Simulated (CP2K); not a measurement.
HgF2 under changes of volume

One of the cells (14.169 Å³/atom); the others are scaled copies at fixed shape and fractional positions:

```xyz
3
Lattice="3.9174 0.0000 0.0000 1.9587 3.3925 0.0000 1.9587 1.1308 3.1985" Properties=species:S:1:pos:R:3 pbc="T T T"
Hg    0.0000    0.0000    0.0000
F     5.8761    3.3925    2.3989
F     1.9587    1.1308    0.7996
```

- Program: CP2K 2026.2
- Functional: PBEsol
- Potentials or basis: POTENTIAL_UZH Hg GTH-PBE-q12, F GTH-PBE-q7; TZVP-MOLOPT-PBE-GTH basis
- Density cutoff: 10204 eV
- k mesh: 8 × 8 × 8
- Occupations: fermi-dirac, width 0.05 eV
- Spin: no spin polarisation

```tsv
volume (Å³/atom)	energy over the lowest point (meV/atom)	pressure (GPa)	gap on the mesh (eV)
13.319	29.38	9.6	0.66
13.603	14.98	6.7	0.67
13.886	6.38	4.1	0.67
14.169	1.26	1.8	0.68
14.453	0.00	-0.3	0.68
14.736	?	?	?
15.019	7.35	-3.7	0.69
```

What does the run at 14.736 Å³/atom give?

Energy over the lowest point 2.16 meV/atom; pressure -2.1 GPa; gap on the mesh 0.68 eV.

Worked out: A Birch-Murnaghan fit of order 3 (a polynomial in V^(-2/3)) to the other rows has its minimum at 14.40 Å³/atom with B0 = V·E''(V) = 97 GPa and B' = 5.6. It gives 2.28 meV/atom at 14.736 Å³/atom, against the run's 2.16, and -dE/dV = -2.1 GPa, against -2.1. 

Energies are extrapolated to zero smearing.

Caveats: the potentials were made for another functional, which shifts forces and pressure; spin-orbit coupling is left out, which moves the levels of the heavy elements; the basis of atomic orbitals isn't converged, which shifts pressures, moduli and gaps.

Cost: 7 timed runs behind this (PBEsol single point; inputs of 3 atoms) needed 35 to 52 s of wall time each (median 40 s), on one thread of Arm Neoverse V2. Launch command: `OMP_NUM_THREADS=1 cp2k.psmp -i hgf2_eos.inp -o hgf2_eos.out`. The hosts were shared, so the times are rough.
